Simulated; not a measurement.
# GaH₈NO₃Si: one molecule under many settings, part 2 of 2

Gaussian basis; the settings change from run to run. Earlier steps stand in the parts before.

**8. CAM-B3LYP/cc-pVTZ-DK**

This run has D3(BJ) dispersion, the search for lower states set to light.

Contents of in.yaml:

```yaml
crystal:
  periodic: [false, false, false]
  atoms:
    - {symbol: O, position_ang: [-2.549274, -0.166497, -0.055306]}
    - {symbol: Ga, position_ang: [-0.946996, 0.286871, 0.641948]}
    - {symbol: O, position_ang: [-0.085323, -1.036303, 1.538024]}
    - {symbol: O, position_ang: [-0.603969, 2.002333, 1.122790]}
    - {symbol: N, position_ang: [0.313308, 0.214863, -1.009896]}
    - {symbol: Si, position_ang: [1.634699, -0.980377, -0.779011]}
    - {symbol: H, position_ang: [-3.121651, 0.588207, -0.200442]}
    - {symbol: H, position_ang: [0.280567, -0.745589, 2.374637]}
    - {symbol: H, position_ang: [-1.281072, 2.431638, 1.645932]}
    - {symbol: H, position_ang: [0.655586, 1.165176, -1.125736]}
    - {symbol: H, position_ang: [-0.270919, 0.002843, -1.813692]}
    - {symbol: H, position_ang: [1.034044, -2.320047, -0.660844]}
    - {symbol: H, position_ang: [2.458840, -0.544779, 0.363345]}
    - {symbol: H, position_ang: [2.469158, -0.927441, -2.012850]}
basis:
  gaussian: {orbitals: cc-pVTZ-DK}
hamiltonian: {xc: {name: CAM-B3LYP}, dispersion: d3bj}
scf: {lower_state_search: light}
output: {forces: true}
```

Launch:

```console
$ dft run in.yaml --threads 4 --pin off --events-out ev --progress --plain --max-ram 11315MiB
```

What it wrote:

```text
Functional definition: CAM-B3LYP
  name "CAM-B3LYP"
  cite "Yanai, Tew & Handy, Chem. Phys. Lett. 393, 51 (2004) doi:10.1016/j.cplett.2004.06.011"
  cite "Iikura, Tsuneda, Yanai & Hirao, J. Chem. Phys. 115, 3540 (2001) doi:10.1063/1.1383587"
  cite "Becke, Phys. Rev. A 38, 3098 (1988) doi:10.1103/PhysRevA.38.3098"
  cite "Lee, Yang & Parr, Phys. Rev. B 37, 785 (1988) doi:10.1103/PhysRevB.37.785"
  cite "Vosko, Wilk & Nusair, Can. J. Phys. 58, 1200 (1980) doi:10.1139/p80-159"
  parameter alpha = 0.19
  parameter beta = 0.46
  parameter omega = 0.33/bohr
  parameter ac = 0.81
  # Exact exchange under (alpha + beta erf(omega r))/r, Becke's under what is left of 1/r.
  exchange = (1 - alpha - beta)*b88_x + beta*b88_x_sr(omega) + alpha*exact_x + beta*exact_x_lr(omega)
  correlation = (1 - ac)*vwn5_c + ac*lyp_c
1845 factors; their error is unknown
429 factors; integrals over basis functions are off by at most 1.2e-5 eV
mean field evaluation 1: about -68548.5379 eV, gradient 1.0e2 eV
mean field evaluation 2: about -68534.3825 eV, gradient 1.4e2 eV
mean field evaluation 4: about -68564.6558 eV, gradient 5.3e0 eV
mean field evaluation 8: about -68564.7063 eV, gradient 5.5e-2 eV
mean field evaluation 16: about -68564.8806 eV, gradient 1.1e-4 eV
mean field -68564.88060195 eV, -2519.7128871762 hartree, gradient 3.0e-5 eV, S^2 0.000000; 0 other end points of the search recorded, 0 dependent functions left out
the calculation of the forces begins
reference -68564.88075863 eV, -2519.7128929343 hartree; 42, 42 occupied and 267, 267 virtual orbitals, 1845 factors
Total energy: -68565.15118766 eV, -2519.7228310177 hartree
Relativity: scalar
Atom 0 at    -2.549274    -0.166497    -0.055306 Å, force     0.196124     0.063637     0.090706 eV/Å
Atom 1 at    -0.946996     0.286871     0.641948 Å, force    -0.042074     0.001239     0.026355 eV/Å
Atom 2 at    -0.085323    -1.036303     1.538024 Å, force    -0.107387     0.160043    -0.076000 eV/Å
Atom 3 at    -0.603969     2.002333     1.122790 Å, force    -0.039314    -0.193023    -0.065746 eV/Å
Atom 4 at     0.313308     0.214863    -1.009896 Å, force    -0.067228     0.053340    -0.006569 eV/Å
Atom 5 at     1.634699    -0.980377    -0.779011 Å, force     0.157232    -0.124589    -0.021450 eV/Å
Atom 6 at    -3.121651     0.588207    -0.200442 Å, force    -0.000256    -0.013786    -0.009218 eV/Å
Atom 7 at     0.280567    -0.745589     2.374637 Å, force    -0.004778    -0.011079     0.000674 eV/Å
Atom 8 at    -1.281072     2.431638     1.645932 Å, force     0.005068     0.004451     0.012297 eV/Å
Atom 9 at     0.655586     1.165176    -1.125736 Å, force    -0.036747    -0.044531     0.004261 eV/Å
Atom 10 at    -0.270919     0.002843    -1.813692 Å, force     0.022542     0.031082     0.046751 eV/Å
Atom 11 at     1.034044    -2.320047    -0.660844 Å, force     0.051802     0.112626    -0.002925 eV/Å
Atom 12 at     2.458840    -0.544779     0.363345 Å, force    -0.074503    -0.038337    -0.086305 eV/Å
Atom 13 at     2.469158    -0.927441    -2.012850 Å, force    -0.060481    -0.001072     0.087169 eV/Å
Dipole moment:     0.293642     0.390141    -0.390319 e Å
```

It took 9 s on 4 threads of Intel Xeon Platinum 8375C at 2.90GHz, shared host; peak memory 1.5 GiB.

Largest force 0.225 eV/Å, dipole 3.00 D.

**9. wB97/def2-TZVPD**

Options: charge +1, multiplicity 2.

Edit in.yaml of step 8 so:

```diff
@@ -18,5 +18,5 @@
 basis:
-  gaussian: {orbitals: cc-pVTZ-DK}
-hamiltonian: {xc: {name: CAM-B3LYP}, dispersion: d3bj}
-scf: {lower_state_search: light}
-output: {forces: true}
+  gaussian: {orbitals: def2-TZVPD}
+total_charge: 1
+magnetization: {spin_polarized: true, initial_magnetization: 1}
+hamiltonian: {xc: {name: wB97}}
```

Launched as before.

What it wrote:

```text
Functional definition: wB97
  name "wB97"
  cite "Chai & Head-Gordon, J. Chem. Phys. 128, 084106 (2008) doi:10.1063/1.2834918"
  cite "Becke, J. Chem. Phys. 107, 8554 (1997) doi:10.1063/1.475007"
  parameter omega = 0.4/bohr
  parameter cx1 = 1.13116
  parameter cx2 = -2.74915
  parameter cx3 = 12.0900
  parameter cx4 = -5.71642
  parameter css1 = -2.55352
  parameter css2 = 11.8926
  parameter css3 = -26.9452
  parameter css4 = 17.0927
  parameter cos1 = 3.99051
  parameter cos2 = -17.0066
  parameter cos3 = 1.07292
  parameter cos4 = 8.88211
  # The coefficients of nought are those of the uniform gas.
  exchange = spin_sum(e_x_unif_sr(omega)*poly(b97_u_x, 1, cx1, cx2, cx3, cx4)) + exact_x_lr(omega)
  correlation = spin_sum(e_c_pw_same_spin*poly(b97_u_same, 1, css1, css2, css3, css4))
      + integral(e_c_pw_opposite_spin*poly(b97_u_opposite, 1, cos1, cos2, cos3, cos4))
1790 factors; their error is unknown
807 factors; integrals over basis functions are off by at most 1.5e-5 eV
mean field evaluation 1: about -67991.7983 eV, gradient 8.5e1 eV
mean field evaluation 2: about -67973.9327 eV, gradient 1.1e2 eV
mean field evaluation 4: about -68015.7597 eV, gradient 8.8e0 eV
mean field evaluation 8: about -68016.5625 eV, gradient 2.2e0 eV
mean field evaluation 16: about -68016.7532 eV, gradient 1.3e-1 eV
mean field evaluation 32: about -68016.7712 eV, gradient 5.5e-3 eV
mean field -68016.77115708 eV, -2499.5702365994 hartree, gradient 8.8e-6 eV, S^2 0.757208; 6 other end points of the search recorded, 0 dependent functions left out
reference -68016.77113917 eV, -2499.5702359411 hartree; 42, 41 occupied and 284, 285 virtual orbitals, 1790 factors
Total energy: -68016.77113917 eV, -2499.5702359411 hartree
```

It took 90 s on 4 threads of Intel Xeon Platinum 8375C at 2.90GHz, shared host; peak memory 2.6 GiB.

⟨S²⟩ 0.757.

**10. B97/def2-SVP**

This run has atoms shaken by 0.15 Å, a point charge of 0.50 e beside it, high accuracy.

Contents of in.yaml:

```yaml
crystal:
  periodic: [false, false, false]
  atoms:
    - {symbol: O, position_ang: [-2.475427, -0.236550, -0.098079]}
    - {symbol: Ga, position_ang: [-0.977364, 0.136158, 0.572102]}
    - {symbol: O, position_ang: [0.189148, -0.914870, 1.232799]}
    - {symbol: O, position_ang: [-0.664188, 2.053302, 1.158956]}
    - {symbol: N, position_ang: [0.229886, 0.298686, -1.001100]}
    - {symbol: Si, position_ang: [1.848157, -0.733036, -0.782236]}
    - {symbol: H, position_ang: [-3.337998, 0.790180, -0.289381]}
    - {symbol: H, position_ang: [0.052694, -0.594478, 2.201508]}
    - {symbol: H, position_ang: [-1.498182, 2.258945, 1.583499]}
    - {symbol: H, position_ang: [0.850639, 1.117534, -1.124015]}
    - {symbol: H, position_ang: [-0.240328, -0.170324, -1.881212]}
    - {symbol: H, position_ang: [0.967978, -2.406195, -0.786052]}
    - {symbol: H, position_ang: [2.363577, -0.308704, 0.344208]}
    - {symbol: H, position_ang: [2.371017, -1.038986, -2.246329]}
basis:
  gaussian: {orbitals: def2-SVP, point_charges: [{charge: 0.50, position_ang: [5.408, -0.100, 0.939]}]}
hamiltonian: {xc: {name: B97}}
accuracy: high
```

Same command.

What it wrote:

```text
Functional definition: B97
  name "B97"
  cite "Becke, J. Chem. Phys. 107, 8554 (1997) doi:10.1063/1.475007"
  parameter cx = 0.1943
  parameter cx0 = 0.8094
  parameter cx1 = 0.5073
  parameter cx2 = 0.7481
  parameter css0 = 0.1737
  parameter css1 = 2.3487
  parameter css2 = -2.4868
  parameter cos0 = 0.9454
  parameter cos1 = 0.7471
  parameter cos2 = -4.5961
  exchange = spin_sum(e_x_unif_s*poly(b97_u_x, cx0, cx1, cx2)) + cx*exact_x
  correlation = spin_sum(e_c_pw_same_spin*poly(b97_u_same, css0, css1, css2))
      + integral(e_c_pw_opposite_spin*poly(b97_u_opposite, cos0, cos1, cos2))
3335 factors; integrals over basis functions are off by at most 1.0e-8 eV
mean field evaluation 1: about -67974.7297 eV, gradient 9.9e1 eV
mean field evaluation 2: about -67796.7870 eV, gradient 2.3e2 eV
mean field evaluation 4: about -67991.2634 eV, gradient 2.5e1 eV
mean field evaluation 8: about -67993.0000 eV, gradient 8.2e-1 eV
mean field evaluation 16: about -67993.1902 eV, gradient 2.6e-3 eV
mean field -67993.19022507 eV, -2498.7036533316 hartree, gradient 3.7e-8 eV, S^2 0.000000; 0 other end points of the search recorded, 0 dependent functions left out
reference -67993.19022790 eV, -2498.7036534356 hartree; 42, 42 occupied and 104, 104 virtual orbitals, 3335 factors
Total energy: -67993.19022790 eV, -2498.7036534356 hartree
```

Wall time 16 s (4 threads of Intel Xeon Platinum 8375C at 2.90GHz, shared host); peak memory 1.2 GiB.

**11. All runs side by side**

| level | charge | multiplicity | geometry | functions | energy (eV) | time |
| --- | --- | --- | --- | --- | --- | --- |
| SVWN5/def2-SVPD | 0 | 1 | relaxed | 215 | -68264.932 | 1.6 s |
| r2SCANh/def2-TZVPD | 0 | 1 | relaxed | 326 | -68018.926 | 13 s |
| r2SCAN50/cc-pVDZ | 0 | 1 | shaken | 141 | -68009.424 | 3.1 s |
| BLYP/aug-cc-pVTZ | 0 | 3 | relaxed | 477 | -68020.994 | 1.9 min |
| B97/def2-SVPD | -1 | 2 | relaxed | 215 | -67999.615 | 44 s |
| PBE0/def2-TZVPD | 0 | 1 | relaxed | 326 | -68006.361 | 26 s |
| CAM-B3LYP/cc-pVTZ-DK | 0 | 1 | relaxed | 309 | -68565.151 | 9 s |
| wB97/def2-TZVPD | 1 | 2 | relaxed | 326 | -68016.771 | 90 s |
| B97/def2-SVP | 0 | 1 | shaken, point charge | 146 | -67993.190 | 16 s |

**12. Results**

What follows sums up all 2 parts.

| quantity | value |
| --- | --- |
| runs | 9 |
| quickest | SVWN5/def2-SVPD, 1.6 s |
| slowest | BLYP/aug-cc-pVTZ, 1.9 min |
| spread of total energies, same state and geometry | 558.8 eV |
| dipole, same state and geometry | 2.99 to 3.00 D |

What this shows: BLYP/aug-cc-pVTZ took 72 times as long as SVWN5/def2-SVPD. The jobs differ in tasks and options as well as level. The totals spread over 559 eV; they can't be compared across methods or bases. Some of these runs are scalar-relativistic and others not, which shifts the totals of all-electron atoms past neon by several eV an atom and more; core potentials, where a basis has them, take the core out of the total altogether. At the PBE0-D4/def2-TZVP geometry and in the same state, the sound runs without point charges leave forces up to 0.23 eV/Å (CAM-B3LYP/cc-pVTZ-DK), against 7.3 eV/Å where the atoms were moved.
